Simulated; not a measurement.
# SiGeH5 (quartet): one geometry, many settings, part 2 of 2

Gaussian basis; the settings change from run to run. Earlier steps stand in the parts before.

## (5) CCSD on ROHF/cc-pVDZ

in.yaml reads:

```yaml
crystal:
  periodic: [false, false, false]
  atoms:
    - {symbol: Si, position_ang: [-0.081543, 0.000000, 1.698859]}
    - {symbol: Ge, position_ang: [0.016230, 0.000000, -0.670868]}
    - {symbol: H, position_ang: [0.513083, -1.216854, 2.317500]}
    - {symbol: H, position_ang: [0.513083, 1.216854, 2.317500]}
    - {symbol: H, position_ang: [-0.694920, 1.249004, -1.215853]}
    - {symbol: H, position_ang: [1.466162, 0.000000, -1.192785]}
    - {symbol: H, position_ang: [-0.694920, -1.249004, -1.215853]}
basis:
  gaussian: {orbitals: cc-pVDZ}
magnetization: {spin_polarized: false, initial_magnetization: 3}
correlation: {method: ccsd, electrons: outside_noble_gas}
accuracy: high
output: {forces: true}
```

The run is started by

```bash
> dft run in.yaml --threads 1 --pin off --events-out ev --progress --plain --max-ram 2393MiB
```

The program printed (excerpt; [...] marks lines left out):

```text
Functional definition: HF
  name "HF"
  cite "Fock, Z. Phys. 61, 126 (1930) doi:10.1007/BF01340294"
  parent pbe
[...]
1595 factors; integrals over basis functions are off by at most 4.6e-9 eV
[...]
mean field -64405.96843795 eV, -2366.8756841613 hartree, gradient 1.5e-8 eV, S^2 3.750000; 15 other end points of the search recorded, 0 dependent functions left out
[...]
determinant -64405.96843795 eV, -2366.8756841613 hartree, with singles and doubles -64412.22366690 eV, -2367.1055595852 hartree
determinant -64405.71994156 eV, -2366.8665520874 hartree, with singles and doubles -64412.14345293 eV, -2367.1026117764 hartree
determinant -64405.02097180 eV, -2366.8408654226 hartree, with singles and doubles -64411.36403807 eV, -2367.0739688085 hartree
determinant -64403.84223040 eV, -2366.7975474749 hartree, with singles and doubles -64410.49767342 eV, -2367.0421304948 hartree
[...]
second order -4.85074000 eV of doubles, -0.05821980 eV of singles
cycle   1  -6.25821981 eV  change   -2.4e-6 eV  update   2.3e-6
[...]
cycle  15  -6.25821979 eV  change  -4.4e-10 eV  update  9.5e-10
[...]
Total energy: -64412.22665774 eV, -2367.1056694965 hartree
Atom 0 at    -0.081543     0.000000     1.698859 Å, force    -1.005698    -0.000000     0.291089 eV/Å
Atom 1 at     0.016230     0.000000    -0.670868 Å, force     0.897068     0.000000    -1.077490 eV/Å
Atom 2 at     0.513083    -1.216854     2.317500 Å, force     0.571881    -0.600801     0.645885 eV/Å
Atom 3 at     0.513083     1.216854     2.317500 Å, force     0.571881     0.600801     0.645885 eV/Å
Atom 4 at    -0.694920     1.249004    -1.215853 Å, force    -0.617936     0.519742    -0.398622 eV/Å
Atom 5 at     1.466162     0.000000    -1.192785 Å, force     0.200738    -0.000000     0.291874 eV/Å
Atom 6 at    -0.694920    -1.249004    -1.215853 Å, force    -0.617936    -0.519742    -0.398622 eV/Å
Dipole moment:     0.027538     0.000000    -0.074860 e Å
```

Run time: 85 s. Hardware: 1 thread of AMD EPYC 7B13, shared host; peak memory 0.49 GiB.

From the report: correlation -6.2582 eV; T1 0.026; largest double amplitude 0.05.

## (6) CCSD(T) on UHF/cc-pVDZ

in.yaml: that of step 5 with these lines changed.

```diff
@@ -12,4 +12,4 @@
   gaussian: {orbitals: cc-pVDZ}
-magnetization: {spin_polarized: false, initial_magnetization: 3}
-correlation: {method: ccsd, electrons: outside_noble_gas}
+magnetization: {spin_polarized: true, initial_magnetization: 3}
+correlation: {method: ccsd_t, electrons: outside_noble_gas}
 accuracy: high
```

Launched as before.

The program printed (excerpt; [...] marks lines left out):

```text
Functional definition: HF
  name "HF"
  cite "Fock, Z. Phys. 61, 126 (1930) doi:10.1007/BF01340294"
  parent pbe
[...]
1595 factors; integrals over basis functions are off by at most 4.6e-9 eV
[...]
mean field -64406.07060419 eV, -2366.8794387015 hartree, gradient 2.5e-8 eV, S^2 3.761883; 22 other end points of the search recorded, 0 dependent functions left out
determinant -64406.07060419 eV, -2366.8794387015 hartree, with singles and doubles -64412.22658352 eV, -2367.1056667690 hartree
determinant -64405.82972160 eV, -2366.8705864296 hartree, with singles and doubles -64412.14852681 eV, -2367.1027982378 hartree
determinant -64405.14611027 eV, -2366.8454641763 hartree, with singles and doubles -64411.37036603 eV, -2367.0742013565 hartree
determinant -64404.06776631 eV, -2366.8058357669 hartree, with singles and doubles -64410.50107092 eV, -2367.0422553505 hartree
[...]
second order -4.80853479 eV of doubles, -0.00000000 eV of singles
cycle   1  -6.15839822 eV  change   -2.1e-6 eV  update   2.2e-6
[...]
cycle  16  -6.15839823 eV  change  -4.2e-10 eV  update   1.2e-9
perturbative correction -0.17393822 eV, -0.0063921118 hartree
[...]
Total energy: -64412.40294064 eV, -2367.1121477737 hartree
Atom 0 at    -0.081543     0.000000     1.698859 Å, force    -1.060732     0.000000     0.164903 eV/Å
Atom 1 at     0.016230     0.000000    -0.670868 Å, force     0.944998    -0.000000    -0.921615 eV/Å
Atom 2 at     0.513083    -1.216854     2.317500 Å, force     0.596091    -0.668775     0.673382 eV/Å
Atom 3 at     0.513083     1.216854     2.317500 Å, force     0.596091     0.668775     0.673382 eV/Å
Atom 4 at    -0.694920     1.249004    -1.215853 Å, force    -0.649078     0.581743    -0.426478 eV/Å
Atom 5 at     1.466162     0.000000    -1.192785 Å, force     0.221710     0.000000     0.262904 eV/Å
Atom 6 at    -0.694920    -1.249004    -1.215853 Å, force    -0.649078    -0.581743    -0.426478 eV/Å
Dipole moment:     0.026661     0.000000    -0.067363 e Å
```

Wall time 1.8 min (1 thread of AMD EPYC 7B13, shared host); peak memory 0.55 GiB.

From the report: ⟨S²⟩ of the determinant 3.762 (pure quartet: 3.75); correlation -6.3323 eV; T1 0.022; largest double amplitude 0.05.

## (7) All runs side by side

| level | correlated | functions | energy (eV) | time |
| --- | --- | --- | --- | --- |
| CCSD(T) on UHF/cc-pVDZ | outside noble gas | 70 | -64412.4029 | 83 s |
| CISDT/STO-3G | outside noble gas | 32 | -63673.0828 | 2.6 s |
| MRCISD+Q(relaxed)(7,6)/STO-3G (lowest root of an average) | all | 32 | -63674.1023 | 9 s |
| CCSD on ROHF/cc-pVDZ | outside noble gas | 70 | -64412.2267 | 85 s |
| CCSD(T) on UHF/cc-pVDZ | outside noble gas | 70 | -64412.4029 | 1.8 min |

## (8) Outcome

This closing draws on all 2 parts.

| quantity | value |
| --- | --- |
| runs | 5 |
| quickest | CISDT/STO-3G, 2.6 s |
| slowest | CCSD(T) on UHF/cc-pVDZ, 1.8 min |

**Reading.** Total energies in different bases, with other cores or another treatment of relativity can't be set against each other. «valence» and «outside noble gas» are the program's key words; the logs give how many orbitals each freezes, and for Ga to Kr the 3d shell needn't follow the word's plain sense. CCSD(T) on UHF/cc-pVDZ took 42 times as long as CISDT/STO-3G; the jobs differ in more than the method.
